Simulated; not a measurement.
**CsHfS2: what a guessed cell relaxes into**

The task: take a trial cell of CsHfS2 to zero force and stress.

Method: DFT PBE, scalar-relativistic, plane waves, PAW.

### Step 1. The system as given

Symmetry: P-6m2, No. 187, hexagonal system. The conventional cell has a = 3.538 Å, b = 3.538 Å, c = 7.850 Å, α = 90.00°, β = 90.00°, γ = 120.00°. Around Cs (site symmetry -6m2) lie 6 S at 3.10 Å and 6 Cs at 3.54 Å. Hf (site symmetry -6m2) is surrounded by 6 S at 2.59 Å. S (site symmetry 3m) is surrounded by 3 Hf at 2.59 Å and 3 Cs at 3.10 Å.

Coordinates:

```
CELL_PARAMETERS angstrom
3.53767 0.00000 0.00000
-1.76884 3.06371 0.00000
0.00000 0.00000 7.85029
ATOMIC_POSITIONS crystal
Cs 0.66667 0.33333 0.50000
Hf 0.66667 0.33333 0.00000
S 0.00000 0.00000 0.20260
S 0.00000 0.00000 0.79740
```

The cell is invented: The dimensions are guesses.

### Step 2. The guess as it stands, on a coarse mesh

input.yaml

```yaml
crystal:
  lattice:
    - [3.53767018, 0.0, 0.0]
    - [-1.76883509, 3.06371225, 0.0]
    - [0.0, 0.0, 7.85029011]
  atoms:
    - { symbol: Cs, position: [0.66666667, 0.33333333, 0.5] }
    - { symbol: Hf, position: [0.66666667, 0.33333333, 0.0] }
    - { symbol: S, position: [0.0, 0.0, 0.20260035] }
    - { symbol: S, position: [0.0, 0.0, 0.79739965] }
basis:
  ecutwfc: 420
kpoints:
  mp_grid: { grid: [6, 6, 2] }
hamiltonian:
  xc: pbe
scf:
  occupations: { method: gaussian, width: 0.1 }
  lower_state_search: "off"
output:
  forces: true
  stress: true
  eigenvalues: true
```

Command:

```bash
$ dft run input.yaml --threads 1 --pin off --max-ram 2048MiB --backend cpu --events-out ev --progress --plain --runs-dir out
```

Log, cut to the lines that bear on the results:

```text
Warning: RAYON_NUM_THREADS=1 ignored (pool sized by the plan → 1); use --threads N
[...]
Pseudopotentials: kind: paw
Pseudopotential: Cs, paw, valence charge 9, recommended cutoff 420 eV (normal), Cs.paw
Pseudopotential: Hf, paw, valence charge 26, recommended cutoff 420 eV (normal), Hf.paw
Pseudopotential: S, paw, valence charge 6, recommended cutoff 420 eV (normal), S.paw
Functional definition: PBE
[...]
Crystal: 4 atoms, lattice volume = 85.085 Å³
Basis set: ecut = 420 eV, 1641 PW (Γ), exchange–correlation on 48×48×108 points (8 copies of the dense FFT grid, shifted against one another)
Bands: 29, of which v1, the nominal top of the filled ones, is band 24 counted from 1 (23 counted from 0)
Symmetry: 12 space group operations
Space group: P-6m2 (ITA 187), of the structure as read, at distance tolerance 4.4e-5 Å
k-points: 14 of 72 (time reversal used)
[...]
SCF iter   1: F=—  HF=-23200.915061 eV  |F-HF|=—  |Δ(HF+E_count)|=         —  Δρ=3.34e-3  dr2=7.43e-3  ethr=1.77e-3  ⟨swp⟩=6.6  Hψ=1714  notcnv=0
[...]
SCF iter   9: F=-23200.917926 eV  HF=-23200.917927 eV  |F-HF|=4.25e-8  |Δ(HF+E_count)|=   4.86e-8  Δρ=3.13e-6  dr2=4.71e-8  ethr=2.13e-10  ⟨swp⟩=7.9  Hψ=1692  notcnv=0
[...]
SCF converged after 9 iterations
Free energy (F): -23200.917926 eV
[...]
E sigma→0 (E₀):  -23200.905689 eV
Entropy (-TS):   -0.024476 eV (-6.119 meV/atom)
Fermi energy:    13.104941 eV
[...]
--- Forces (eV/Å), atoms counted from 1 ---
  atom   1  Cs     0.00000000     0.00000000     0.00000000
  atom   2  Hf     0.00000000    -0.00000000     0.00000000
  atom   3  S     -0.00000000    -0.00000000    -1.29093377
  atom   4  S     -0.00000000    -0.00000000     1.29093377
[...]
--- Stress (GPa, compression-positive) ---
        9.389035       0.000000       0.000000
        0.000000       9.389035       0.000000
        0.000000       0.000000      14.677668
  P = ⅓ Tr σ = 11.1519 GPa (111.519 kbar)
--- Band table (eV; the first three rows and the last of 14) ---
[...]
```

Run time: 6.7 s. Hardware: 1 thread of Arm Neoverse N1, shared host; peak memory 0.33 GiB.

Read-out: pressure 11.2 GPa, largest force 1.29 eV/Å, gap on this mesh none (metal). A cheap, loose relaxation comes first.

### Step 3. Coarse relaxation

input.yaml, as its differences from that of step 2:

```diff
@@ -23 +23,6 @@
   eigenvalues: true
+relax:
+  adjacent_minimum: "off"
+  f_tol: 0.04
+  max_steps: 70
+  cell: { stress_tol: 0.4 }
```

Command:

```bash
$ dft run input.yaml --threads 1 --pin off --max-ram 2048MiB --backend cpu --events-out ev --progress --plain --runs-dir out
```

Log:

```text
Warning: RAYON_NUM_THREADS=1 ignored (pool sized by the plan → 1); use --threads N
Engine: dft, aarch64-unknown-linux-gnu
[... 5 set-up lines as earlier in the session ...]
  parameter kappa = 0.804
  parameter beta = 0.06672455060314922
  exchange = pbe_x(kappa = kappa, mu = beta*pi^2/3)
  correlation = pbe_c(beta = beta)
Crystal: 4 atoms, lattice volume = 85.085 Å³
Basis set: ecut = 420 eV, 1641 PW (Γ), exchange–correlation on 48×48×108 points (8 copies of the dense FFT grid, shifted against one another)
Bands: 29, of which v1, the nominal top of the filled ones, is band 24 counted from 1 (23 counted from 0)
[... 2 set-up lines as earlier in the session ...]
k-points: 14 of 72 (time reversal used)
Non-local potential: Cs, projectors of the file, l = 0: 3, l = 1: 2, l = 2: 2, l = 3: 2
Non-local potential: Hf, projectors of the file, l = 0: 3, l = 1: 2, l = 2: 2, l = 3: 3
Non-local potential: S, projectors of the file, l = 0: 2, l = 1: 2, l = 2: 2
PAW form: soft (Blöchl's): semilocal exchange-correlation on the pseudo side does not see the compensation charge
PAW one-centre angular grid: Cs, 194 points (default); XC on 64 Gauss nodes
PAW one-centre angular grid: Hf, 590 points (default); XC on 64 Gauss nodes
PAW one-centre angular grid: S, 110 points (default); XC on 64 Gauss nodes
Initial density: superposition of atomic densities (neutral atoms: chi_scale 0, normalization atom), corrected by the library's trained network
Initial wavefunctions: pseudopotential atomic-orbital guess
Functional: x = pbe(κ = 0.804, μ = 0.2195149727645171), c = pbe(β = 0.06672455060314922)
SCF iter   1: F=—  HF=-23200.915061 eV  |F-HF|=—  |Δ(HF+E_count)|=         —  Δρ=3.34e-3  dr2=7.43e-3  ethr=1.77e-3  ⟨swp⟩=6.6  Hψ=1714  notcnv=0
preconditioner: auto → Kerker (q_TF=auto, 2.471 Å⁻¹)  [metal: Δε(μ)=0.051 eV  Ē_g=12.525 eV  σ=0.100 eV  W_gap=0.28  n_scr=24 (ndim 8)  ℏωp=25.1 eV  f_vac=0.003  D(μ)=4.90/eV (n_scr^D=50)]
SCF iter   2: F=—  HF=-23200.916621 eV  |F-HF|=—  |Δ(HF+E_count)|=   1.56e-3  Δρ=2.05e-3  dr2=2.66e-3  ethr=1.58e-5  ⟨swp⟩=2.1  Hψ=728  notcnv=0
SCF iter   3: F=—  HF=-23200.917967 eV  |F-HF|=—  |Δ(HF+E_count)|=   1.35e-3  Δρ=4.20e-4  dr2=1.84e-4  ethr=5.66e-6  ⟨swp⟩=2.0  Hψ=660  notcnv=0
SCF iter   4: F=—  HF=-23200.917872 eV  |F-HF|=—  |Δ(HF+E_count)|=   9.51e-5  Δρ=2.94e-4  dr2=1.08e-4  ethr=3.91e-7  ⟨swp⟩=2.1  Hψ=718  notcnv=0
SCF iter   5: F=—  HF=-23200.917867 eV  |F-HF|=—  |Δ(HF+E_count)|=   5.24e-6  Δρ=1.11e-4  dr2=2.74e-5  ethr=2.31e-7  ⟨swp⟩=2.0  Hψ=518  notcnv=0
SCF iter   6: F=—  HF=-23200.917928 eV  |F-HF|=—  |Δ(HF+E_count)|=   6.07e-5  Δρ=3.45e-5  dr2=5.66e-6  ethr=5.83e-8  ⟨swp⟩=2.2  Hψ=564  notcnv=0
SCF iter   7: F=—  HF=-23200.917927 eV  |F-HF|=—  |Δ(HF+E_count)|=   7.65e-7  Δρ=1.23e-5  dr2=1.06e-6  ethr=1.20e-8  ⟨swp⟩=3.0  Hψ=707  notcnv=0
SCF iter   8: F=—  HF=-23200.917927 eV  |F-HF|=—  |Δ(HF+E_count)|=   1.90e-7  Δρ=6.06e-6  dr2=2.90e-7  ethr=2.26e-9  ⟨swp⟩=2.4  Hψ=475  notcnv=0
SCF iter   9: F=-23200.917926 eV  HF=-23200.917927 eV  |F-HF|=4.27e-8  |Δ(HF+E_count)|=   4.86e-8  Δρ=3.14e-6  dr2=4.75e-8  ethr=2.13e-10  ⟨swp⟩=7.9  Hψ=1692  notcnv=0
SCF 1 converged in 9 iterations: F = -23200.917926 eV  dr2 = 4.75e-8
relax step   1: F+E_penalty+E_count = -23200.91792646 eV  Δ(F+E_penalty+E_count) = +0.000e0 eV  max|allowed force component| = 1.291e0 eV/Å  Δτ_max = 0.0000 Å  P = +11.152 GPa  Ω = 85.085 Å³  (9 SCF iters, dr2 threshold 1.00e-7 eV, accepted)
Crystal: 4 atoms, lattice volume = 95.131 Å³
Basis set: ecut = 420 eV, 1803 PW (Γ), exchange–correlation on 48×48×108 points (8 copies of the dense FFT grid, shifted against one another)
Initial density: handed on by an earlier stage of this run
Initial wavefunctions: those handed on with the density
iter 1 solved again at ethr=4.86e-5 eV; its pass at ethr=3.10e-3 eV (dr2=2.29e-2 eV) is discarded
SCF iter   1: F=—  HF=-23201.490728 eV  |F-HF|=—  |Δ(HF+E_count)|=         —  Δρ=5.82e-3  dr2=2.31e-2  ethr=4.86e-5  ⟨swp⟩=2.0  Hψ=2437  notcnv=0
preconditioner: auto → LDOS  [metal: Δε(μ)=0.025 eV  Ē_g=12.411 eV  σ=0.100 eV  W_gap=0.14  n_scr=24 (ndim 8)  ℏωp=23.8 eV  f_vac=0.020  D(μ)=5.25/eV (n_scr^D=50)  β→1.0]
SCF iter   2: F=—  HF=-23201.490843 eV  |F-HF|=—  |Δ(HF+E_count)|=   1.15e-4  Δρ=2.21e-3  dr2=6.69e-3  ethr=4.86e-5  ⟨swp⟩=2.0  Hψ=679  notcnv=0
SCF iter   3: F=—  HF=-23201.489172 eV  |F-HF|=—  |Δ(HF+E_count)|=   1.67e-3  Δρ=6.50e-4  dr2=6.41e-4  ethr=1.42e-5  ⟨swp⟩=2.0  Hψ=665  notcnv=0
SCF iter   4: F=—  HF=-23201.489099 eV  |F-HF|=—  |Δ(HF+E_count)|=   7.35e-5  Δρ=2.11e-4  dr2=9.63e-5  ethr=1.36e-6  ⟨swp⟩=2.0  Hψ=662  notcnv=0
SCF iter   5: F=—  HF=-23201.489103 eV  |F-HF|=—  |Δ(HF+E_count)|=   4.06e-6  Δρ=1.10e-4  dr2=1.82e-5  ethr=2.05e-7  ⟨swp⟩=2.0  Hψ=687  notcnv=0
SCF iter   6: F=—  HF=-23201.489107 eV  |F-HF|=—  |Δ(HF+E_count)|=   4.55e-6  Δρ=5.87e-5  dr2=8.50e-6  ethr=3.88e-8  ⟨swp⟩=2.4  Hψ=698  notcnv=0
SCF iter   7: F=—  HF=-23201.489107 eV  |F-HF|=—  |Δ(HF+E_count)|=   4.65e-7  Δρ=2.18e-5  dr2=1.03e-6  ethr=1.81e-8  ⟨swp⟩=2.5  Hψ=613  notcnv=0
SCF iter   8: F=-23201.489107 eV  HF=-23201.489107 eV  |F-HF|=1.31e-8  |Δ(HF+E_count)|=   4.90e-8  Δρ=8.22e-6  dr2=5.67e-8  ethr=8.51e-10  ⟨swp⟩=6.5  Hψ=1945  notcnv=0
SCF 2 converged in 8 iterations: F = -23201.489107 eV  dr2 = 5.67e-8
relax step   2: F+E_penalty+E_count = -23201.48910699 eV  Δ(F+E_penalty+E_count) = -5.712e-1 eV  max|allowed force component| = 3.727e-1 eV/Å  Δτ_max = 0.1506 Å  P = +3.340 GPa  Ω = 95.131 Å³  energy of the carried Pulay correction = -8.757e-4 eV  (8 SCF iters, dr2 threshold 4.00e-7 eV, accepted)
Crystal: 4 atoms, lattice volume = 99.188 Å³
Basis set: ecut = 420 eV, 1961 PW (Γ), exchange–correlation on 48×48×108 points (8 copies of the dense FFT grid, shifted against one another)
iter 1 solved again at ethr=2.53e-5 eV; its pass at ethr=3.10e-3 eV (dr2=1.19e-2 eV) is discarded
SCF iter   1: F=—  HF=-23201.528650 eV  |F-HF|=—  |Δ(HF+E_count)|=         —  Δρ=2.47e-3  dr2=1.20e-2  ethr=2.53e-5  ⟨swp⟩=2.0  Hψ=2370  notcnv=0
preconditioner: auto → LDOS  [metal: Δε(μ)=0.011 eV  Ē_g=12.183 eV  σ=0.100 eV  W_gap=0.06  n_scr=24 (ndim 8)  ℏωp=23.2 eV  f_vac=0.018  D(μ)=5.56/eV (n_scr^D=50)  β→1.0]
SCF iter   2: F=—  HF=-23201.524675 eV  |F-HF|=—  |Δ(HF+E_count)|=   3.98e-3  Δρ=1.15e-3  dr2=1.14e-3  ethr=2.53e-5  ⟨swp⟩=2.0  Hψ=668  notcnv=0
SCF iter   3: F=—  HF=-23201.525170 eV  |F-HF|=—  |Δ(HF+E_count)|=   4.96e-4  Δρ=6.39e-4  dr2=5.85e-4  ethr=2.43e-6  ⟨swp⟩=2.0  Hψ=736  notcnv=0
SCF iter   4: F=—  HF=-23201.525098 eV  |F-HF|=—  |Δ(HF+E_count)|=   7.18e-5  Δρ=3.40e-4  dr2=7.02e-5  ethr=1.24e-6  ⟨swp⟩=2.0  Hψ=736  notcnv=0
SCF iter   5: F=—  HF=-23201.525201 eV  |F-HF|=—  |Δ(HF+E_count)|=   1.03e-4  Δρ=1.89e-4  dr2=2.44e-5  ethr=1.49e-7  ⟨swp⟩=2.0  Hψ=714  notcnv=0
SCF iter   6: F=—  HF=-23201.525221 eV  |F-HF|=—  |Δ(HF+E_count)|=   2.00e-5  Δρ=8.86e-5  dr2=4.72e-6  ethr=5.19e-8  ⟨swp⟩=2.0  Hψ=728  notcnv=0
SCF iter   7: F=—  HF=-23201.525230 eV  |F-HF|=—  |Δ(HF+E_count)|=   8.61e-6  Δρ=2.44e-5  dr2=5.84e-7  ethr=1.00e-8  ⟨swp⟩=2.0  Hψ=483  notcnv=0
SCF iter   8: F=-23201.525230 eV  HF=-23201.525230 eV  |F-HF|=1.50e-7  |Δ(HF+E_count)|=   4.88e-7  Δρ=9.77e-6  dr2=2.29e-7  ethr=8.51e-10  ⟨swp⟩=6.1  Hψ=1783  notcnv=0
SCF 3 converged in 8 iterations: F = -23201.525230 eV  dr2 = 2.29e-7
relax step   3: F+E_penalty+E_count = -23201.52523012 eV  Δ(F+E_penalty+E_count) = -3.612e-2 eV  max|allowed force component| = 3.881e-1 eV/Å  Δτ_max = 0.0237 Å  P = -0.708 GPa  Ω = 99.188 Å³  energy of the carried Pulay correction = -1.203e-3 eV  (8 SCF iters, dr2 threshold 4.00e-7 eV, accepted)
Crystal: 4 atoms, lattice volume = 99.039 Å³
iter 1 solved again at ethr=3.15e-6 eV; its pass at ethr=3.10e-3 eV (dr2=1.48e-3 eV) is discarded
SCF iter   1: F=—  HF=-23201.537873 eV  |F-HF|=—  |Δ(HF+E_count)|=         —  Δρ=1.02e-3  dr2=1.51e-3  ethr=3.15e-6  ⟨swp⟩=2.0  Hψ=2105  notcnv=0
preconditioner: auto → LDOS  [metal: Δε(μ)=0.018 eV  Ē_g=11.602 eV  σ=0.100 eV  W_gap=0.10  n_scr=24 (ndim 8)  ℏωp=22.7 eV  f_vac=0.017  D(μ)=5.47/eV (n_scr^D=50)  β→1.0]
SCF iter   2: F=—  HF=-23201.537564 eV  |F-HF|=—  |Δ(HF+E_count)|=   3.08e-4  Δρ=5.31e-4  dr2=3.51e-4  ethr=3.15e-6  ⟨swp⟩=2.0  Hψ=674  notcnv=0
SCF iter   3: F=—  HF=-23201.537538 eV  |F-HF|=—  |Δ(HF+E_count)|=   2.60e-5  Δρ=1.90e-4  dr2=6.37e-5  ethr=7.46e-7  ⟨swp⟩=2.0  Hψ=700  notcnv=0
SCF iter   4: F=—  HF=-23201.537539 eV  |F-HF|=—  |Δ(HF+E_count)|=   9.41e-7  Δρ=1.06e-4  dr2=1.57e-5  ethr=1.36e-7  ⟨swp⟩=2.0  Hψ=695  notcnv=0
SCF iter   5: F=—  HF=-23201.537543 eV  |F-HF|=—  |Δ(HF+E_count)|=   3.38e-6  Δρ=6.35e-5  dr2=3.41e-6  ethr=3.34e-8  ⟨swp⟩=2.0  Hψ=722  notcnv=0
SCF iter   6: F=—  HF=-23201.537545 eV  |F-HF|=—  |Δ(HF+E_count)|=   1.98e-6  Δρ=2.50e-5  dr2=5.88e-7  ethr=7.25e-9  ⟨swp⟩=2.0  Hψ=724  notcnv=0
SCF iter   7: F=-23201.537545 eV  HF=-23201.537545 eV  |F-HF|=4.34e-8  |Δ(HF+E_count)|=   5.22e-7  Δρ=8.12e-6  dr2=1.13e-7  ethr=8.51e-10  ⟨swp⟩=6.4  Hψ=1838  notcnv=0
SCF 4 converged in 7 iterations: F = -23201.537545 eV  dr2 = 1.13e-7
relax step   4: F+E_penalty+E_count = -23201.53754501 eV  Δ(F+E_penalty+E_count) = -1.231e-2 eV  max|allowed force component| = 4.972e-2 eV/Å  Δτ_max = 0.0206 Å  P = -0.024 GPa  Ω = 99.039 Å³  energy of the carried Pulay correction = -1.191e-3 eV  (7 SCF iters, dr2 threshold 4.00e-7 eV, accepted)
Crystal: 4 atoms, lattice volume = 99.098 Å³
iter 1 solved again at ethr=1.33e-7 eV; its pass at ethr=3.10e-3 eV (dr2=6.26e-5 eV) is discarded
SCF iter   1: F=—  HF=-23201.537769 eV  |F-HF|=—  |Δ(HF+E_count)|=         —  Δρ=2.12e-4  dr2=5.58e-5  ethr=1.33e-7  ⟨swp⟩=3.6  Hψ=2311  notcnv=0
preconditioner: auto → LDOS  [metal: Δε(μ)=0.012 eV  Ē_g=11.600 eV  σ=0.100 eV  W_gap=0.07  n_scr=24 (ndim 8)  ℏωp=22.7 eV  f_vac=0.017  D(μ)=5.46/eV (n_scr^D=50)  β→1.0]
SCF iter   2: F=—  HF=-23201.537798 eV  |F-HF|=—  |Δ(HF+E_count)|=   2.84e-5  Δρ=6.79e-5  dr2=1.11e-5  ethr=1.19e-7  ⟨swp⟩=2.0  Hψ=537  notcnv=0
SCF iter   3: F=—  HF=-23201.537797 eV  |F-HF|=—  |Δ(HF+E_count)|=   4.22e-7  Δρ=4.07e-5  dr2=2.60e-6  ethr=2.36e-8  ⟨swp⟩=2.0  Hψ=602  notcnv=0
SCF iter   4: F=—  HF=-23201.537797 eV  |F-HF|=—  |Δ(HF+E_count)|=   1.46e-7  Δρ=2.32e-5  dr2=1.40e-6  ethr=5.52e-9  ⟨swp⟩=2.0  Hψ=698  notcnv=0
SCF iter   5: F=-23201.537797 eV  HF=-23201.537797 eV  |F-HF|=1.09e-7  |Δ(HF+E_count)|=   1.30e-7  Δρ=8.31e-6  dr2=9.67e-8  ethr=3.29e-10  ⟨swp⟩=4.1  Hψ=1870  notcnv=0
SCF 5 converged in 5 iterations: F = -23201.537797 eV  dr2 = 9.67e-8
relax step   5: F+E_penalty+E_count = -23201.53779700 eV  Δ(F+E_penalty+E_count) = -2.520e-4 eV  max|allowed force component| = 4.843e-3 eV/Å  Δτ_max = 0.0050 Å  P = +0.027 GPa  Ω = 99.098 Å³  energy of the carried Pulay correction = -1.195e-3 eV  (5 SCF iters, dr2 threshold 1.55e-7 eV, accepted)
Basis set: ecut = 420 eV, 1961 PW (Γ), exchange–correlation on 50×50×120 points (8 copies of the dense FFT grid, shifted against one another)
Initial wavefunctions: pseudopotential atomic-orbital guess (no wavefunctions were taken with the density)
iter 1 solved again at ethr=7.00e-7 eV; its pass at ethr=3.10e-3 eV (dr2=3.29e-4 eV) is discarded
SCF iter   1: F=—  HF=-23201.539541 eV  |F-HF|=—  |Δ(HF+E_count)|=         —  Δρ=1.27e-4  dr2=2.30e-6  ethr=7.00e-7  ⟨swp⟩=2.9  Hψ=2651  notcnv=0
SCF iter   2: F=—  HF=-23201.539633 eV  |F-HF|=—  |Δ(HF+E_count)|=   9.20e-5  Δρ=4.58e-5  dr2=1.80e-6  ethr=4.89e-9  ⟨swp⟩=2.5  Hψ=756  notcnv=0
SCF iter   3: F=—  HF=-23201.539630 eV  |F-HF|=—  |Δ(HF+E_count)|=   2.91e-6  Δρ=1.27e-5  dr2=1.13e-7  ethr=3.84e-9  ⟨swp⟩=2.1  Hψ=736  notcnv=0
SCF iter   4: F=—  HF=-23201.539630 eV  |F-HF|=—  |Δ(HF+E_count)|=   8.65e-8  Δρ=3.79e-6  dr2=3.41e-8  ethr=2.40e-10  ⟨swp⟩=2.0  Hψ=733  notcnv=0
SCF iter   5: F=—  HF=-23201.539630 eV  |F-HF|=—  |Δ(HF+E_count)|=  8.33e-10  Δρ=2.28e-6  dr2=1.45e-8  ethr=7.26e-11  ⟨swp⟩=1.4  Hψ=412  notcnv=0
SCF iter   6: F=-23201.539630 eV  HF=-23201.539630 eV  |F-HF|=6.84e-10  |Δ(HF+E_count)|=  9.28e-10  Δρ=8.46e-7  dr2=9.59e-10  ethr=5.45e-12  ⟨swp⟩=3.1  Hψ=1603  notcnv=0
SCF 6 converged in 6 iterations: F = -23201.539630 eV  dr2 = 9.59e-10
relax step   6: F+E_penalty+E_count = -23201.53962991 eV  Δ(F+E_penalty+E_count) = -1.833e-3 eV  max|allowed force component| = 4.204e-3 eV/Å  Δτ_max = 0.0000 Å  P = +0.045 GPa  Ω = 99.098 Å³  stress off target by 6.46e-2 GPa  SCF on the basis re-selected at this cell (its energy is not comparable with the rows above)  (6 SCF iters)
basis re-selected at this cell: Δ(F+E_penalty+E_count) = -1.833e-3 eV, ΔP = +0.018 GPa vs the last step (what re-selecting the basis moved, of the pressure what is left beyond the Pulay correction that the steps carried, after the strain that the cell walked since its last selection, with what the two solves' SCF thresholds leave and, on support functions, any second-order correction that the steps lacked; it is no measure of the basis error at this ecutwfc). The dense FFT grid was sized anew with the basis: this SCF ran on 25×25×60 points, the steps before it on 24×24×54, so part of this shift can come from that change (see relax.cell in the input reference). This SCF's stress stands 6.46e-2 GPa from its target on what of the cell is left free (relax.cell.stress_tol is 4.00e-1 GPa) and its largest allowed force component is 4.20e-3 eV/Å (relax.f_tol is 4.00e-2 eV/Å): within both
SCF converged after 6 iterations
Free energy (F): -23201.539630 eV
Harris-Foulkes:  -23201.539630 eV  (|F-HF|=6.84e-10)
Internal energy: -23201.512332 eV  (E = F + TS)
E sigma→0 (E₀):  -23201.525981 eV
Entropy (-TS):   -0.027298 eV (-6.824 meV/atom)
Fermi energy:    11.202507 eV
--- Per-component energies (eV) ---
  E_band       = -171.638116
  E_kinetic    = 780.099001
  E_local      = -9459.421328  (includes V_loc(G=0)·N_el)
  E_nonlocal   = -1158.110118
  E_hartree    = 4419.353614
  E_xc         = -670.046596
  E_vxc        = -569.765047  (∫ρ·V_xc dr)
  E_paw        = -13193.083214  (= ΣΔE_a)
  E_vpaw       = 1396.852402  (= ΣTr[D̂ρ^β])
  E_aug_tail   = 0.000001  (compensation charges beyond the density's cutoff)
  E_ewald      = -3920.303691
  E_smearing   = -0.027298  (= −TS)
  E_closure    = 0.000000  (closes the sum)
  Σ components = -23201.539630   (vs F -23201.539630, Δ=0.00e0)
--- Forces (eV/Å), atoms counted from 1 ---
  atom   1  Cs     0.00000000    -0.00000000     0.00000000
  atom   2  Hf     0.00000000     0.00000000     0.00000000
  atom   3  S      0.00000000     0.00000000     0.00420374
  atom   4  S      0.00000000     0.00000000    -0.00420374
  max |Σ_I F_I| component: 2.04e-16 eV/Å
--- Stress (GPa, compression-positive) ---
        0.064555       0.000000       0.000000
       -0.000000       0.064555       0.000000
        0.000000       0.000000       0.004675
  P = ⅓ Tr σ = 0.0446 GPa (0.446 kbar)
--- Band table (eV; the first three rows and the last of 14) ---
  k-point 0: bands = ["-51.5097", "-20.1697", "-20.0965", "-20.0965", "-12.5463", "-2.9620", "-2.1157", "-1.4813", "-1.4813", "-1.4652", "-1.4652", "-1.4606", "-1.4604", "-1.4415", "1.1704", "1.9546", "1.9546", "5.3061", "8.0478", "8.0478", "8.8485", "8.8485", "9.3618", "11.3763", "13.0266", "13.5868", "13.5868", "13.6876", "13.7546"]
  k-point 1: bands = ["-51.5097", "-20.1697", "-20.0965", "-20.0965", "-12.5460", "-3.1115", "-1.8485", "-1.4813", "-1.4813", "-1.4682", "-1.4652", "-1.4652", "-1.4606", "-1.3900", "0.8164", "1.9544", "1.9544", "5.9773", "8.0423", "8.0423", "8.4341", "8.8642", "8.8642", "12.3004", "12.3313", "13.6070", "13.6070", "13.6594", "13.6594"]
  k-point 2: bands = ["-51.5084", "-20.1618", "-20.1368", "-20.1057", "-12.4397", "-2.7466", "-2.0141", "-1.4785", "-1.4777", "-1.4707", "-1.4666", "-1.4646", "-1.4528", "-1.4229", "1.1849", "1.1968", "1.7880", "5.6679", "7.1773", "8.1923", "8.2425", "8.4966", "9.1231", "11.6036", "12.7003", "13.6967", "13.7612", "14.1894", "14.2919"]
  k-point 13: bands = ["-51.5040", "-20.2199", "-20.1937", "-20.1345", "-12.0305", "-1.8614", "-1.8005", "-1.4830", "-1.4717", "-1.4716", "-1.4704", "-1.4657", "-1.4416", "-1.2858", "0.0493", "0.2407", "1.2658", "6.3697", "6.4033", "6.4909", "6.7446", "7.5904", "8.7643", "11.6879", "13.1209", "13.8181", "14.4965", "14.4977", "15.3642"]
--- Relaxed structure (5 steps of the walk, 5 accepted, 1 SCFs on fresh bases) ---
  F+E_penalty+E_count = -23201.53962991 eV   max|allowed force component| = 4.204e-3 eV/Å   (the final SCF, on the basis selected at the relaxed cell)
  cell:  # Å, volume = 99.0985 Å³
    - [3.6816109786308986, 0.0, 0.0]
    - [-1.8408054893154493, 3.188368634346046, 0.0]
    - [0.0, 0.0, 8.442294267310265]
  atoms:
    - { symbol: Cs, position: [0.6666666666666667, 0.33333333333333337, 0.5] }
    - { symbol: Hf, position: [0.6666666666666667, 0.33333333333333337, 2.209757157594787e-19] }
    - { symbol: S, position: [1.850371700815423e-17, -1.8503717008154228e-17, 0.183174422561135] }
    - { symbol: S, position: [1.850371700815423e-17, -1.8503717008154228e-17, 0.816825577438865] }
```

Wall time 45 s (1 thread of Arm Neoverse N1, shared host); peak memory 0.36 GiB.

Relaxation path:

```csv
step,energy from step 1 (eV/cell),largest force component (eV/Å),pressure (GPa),volume (Å³)
1,0.0000,1.2909,11.15,85.08
2,-0.5712,0.3727,3.34,95.13
3,-0.6073,0.3881,-0.71,99.19
4,-0.6196,0.0497,-0.02,99.04
5,-0.6199,0.0048,0.03,99.10
6,-0.6217,0.0042,0.04,99.10
```

Step 1 is the start. Step 6 repeats the geometry before it on a plane-wave basis chosen anew for that cell, so its energy need not be comparable with the rows above.

|  | before | after | change |
| --- | --- | --- | --- |
| a (Å) | 3.538 | 3.682 | +4.1 % |
| b (Å) | 3.538 | 3.682 | +4.1 % |
| c (Å) | 7.850 | 8.442 | +7.5 % |
| volume (Å³/atom) | 21.27 | 24.77 | +16.5 % |
| shortest distance (Å) | 2.589 | 2.629 | +1.5 % |
| space group (0.01 Å) | P-6m2 | P-6m2 | same |

Forces and stress were held to the start's 12 operations: a distortion of lower symmetry was not tested.

(Part 1 of 2 ends here.)
